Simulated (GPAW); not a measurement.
Write an ASE script for GPAW 26.7.0 that does the following.

| Quantity | Value |
| --- | --- |
| Task | relaxation of cell and atoms |
| Functional | PBEsol |
| Dispersion | D4 |
| Potentials or basis | PAW data sets generated in the run's folder for this functional |
| Cutoff | 600 eV |
| Basis | pw |
| k mesh | 5 × 5 × 5 |
| Occupations | fermi-dirac, width 0.05 eV |
| Spin | collinear spin, ferromagnetic start |
| Starting moments | [0.0, 0.0, 0.0, 1.0] μB |
| Maxiter | 150 |
| Optimizer | BFGS |
| Fmax | 0.02 eV/Å |
| Max steps | 60 |
| Convergence | density=1e-05 forces=0.0001 |

NiAu3:

```
Au Ni
1.0
     4.02817    0.00000    0.00000
     0.00000    4.02817    0.00000
     0.00000    0.00000    4.02817
Au Ni
3 1
Direct
  0.50000 0.50000 0.00000
  0.00000 0.50000 0.50000
  0.50000 0.00000 0.50000
  0.00000 0.00000 0.00000
```

The cell comes from a database or a generator and needn't be the stable form of this composition.

These files were run (other wordings do the same):

run.py

```python
from ase import Atoms
from ase.calculators.mixing import SumCalculator
from ase.filters import FrechetCellFilter
from ase.io import write
from ase.optimize import BFGS
from dftd4.ase import DFTD4
from gpaw import GPAW, PW, setup_paths

setup_paths.insert(0, '.')

atoms = Atoms(['Au', 'Au', 'Au', 'Ni'],
              cell=[[4.028168, 0.0, 0.0],
                    [0.0, 4.028168, 0.0],
                    [0.0, 0.0, 4.028168]],
              scaled_positions=[[0.5, 0.5, 0.0],
                                [0.0, 0.5, 0.5],
                                [0.5, 0.0, 0.5],
                                [0.0, 0.0, 0.0]],
              pbc=True)
atoms.set_initial_magnetic_moments([0.0, 0.0, 0.0, 1.0])

calc = GPAW(mode=PW(600),
            xc='PBEsol',
            kpts={'size': (5, 5, 5), 'gamma': True},
            occupations={'name': 'fermi-dirac', 'width': 0.05},
            nbands=45,
            convergence={'density': 1e-05, 'forces': 0.0001},
            maxiter=150,
            txt='gpaw.txt')
atoms.calc = SumCalculator([calc, DFTD4(method='pbesol')])
opt = BFGS(FrechetCellFilter(atoms), trajectory='relax.traj', logfile='-')
done = opt.run(fmax=0.02, steps=60)
calc.write('gs.gpw')
write('result.traj', atoms)
print('Converged:', done)
print('Cell:', atoms.cell.cellpar().round(4))
print('Volume:', round(atoms.get_volume(), 4))
print(atoms.get_scaled_positions().round(5))
```

Potentials or basis: PAW data sets generated in the run's folder for this functional, pw.

Run with:

```console
$ gpaw-setup -f PBEsol Au Ni
$ OMP_NUM_THREADS=1 python run.py
```

Results of the run:

```yaml
Relaxed_volume: 15.42 Å³/atom
Relaxed_cell: a = 3.951 Å, b = 3.951 Å, c = 3.951 Å, α = 90.00°, β = 90.00°, γ = 90.00°
Space_group_after_relaxing_to_0.05_Å: Pm-3m (No. 221)
Energy_gained_by_relaxing: 31.3 meV/atom
Ionic_steps: 4
Pressure_after_relaxing: -0.1 GPa
Band_gap_on_the_k_mesh: none (metal or under the smearing width)
Net_moment: 0.00 μB per cell
Dispersion_energy_per_atom: -0.366 eV
```

Caveat: with this Au data set, volumes or pressures lay over 1.5 % or 2 GPa off other programs in two to four cells of ten; each step starts from the last one's moments, so a moment once lost doesn't come back; the stock nickel data set gives pressures a few GPa off other programs; the real-space grid changes only in steps as the cell moves; pairwise dispersion overbinds metals, which lowers pressure and volume.

It took 3.1 min on 1 thread of Arm Neoverse V2, on a shared host, peak memory 0.25 GiB.
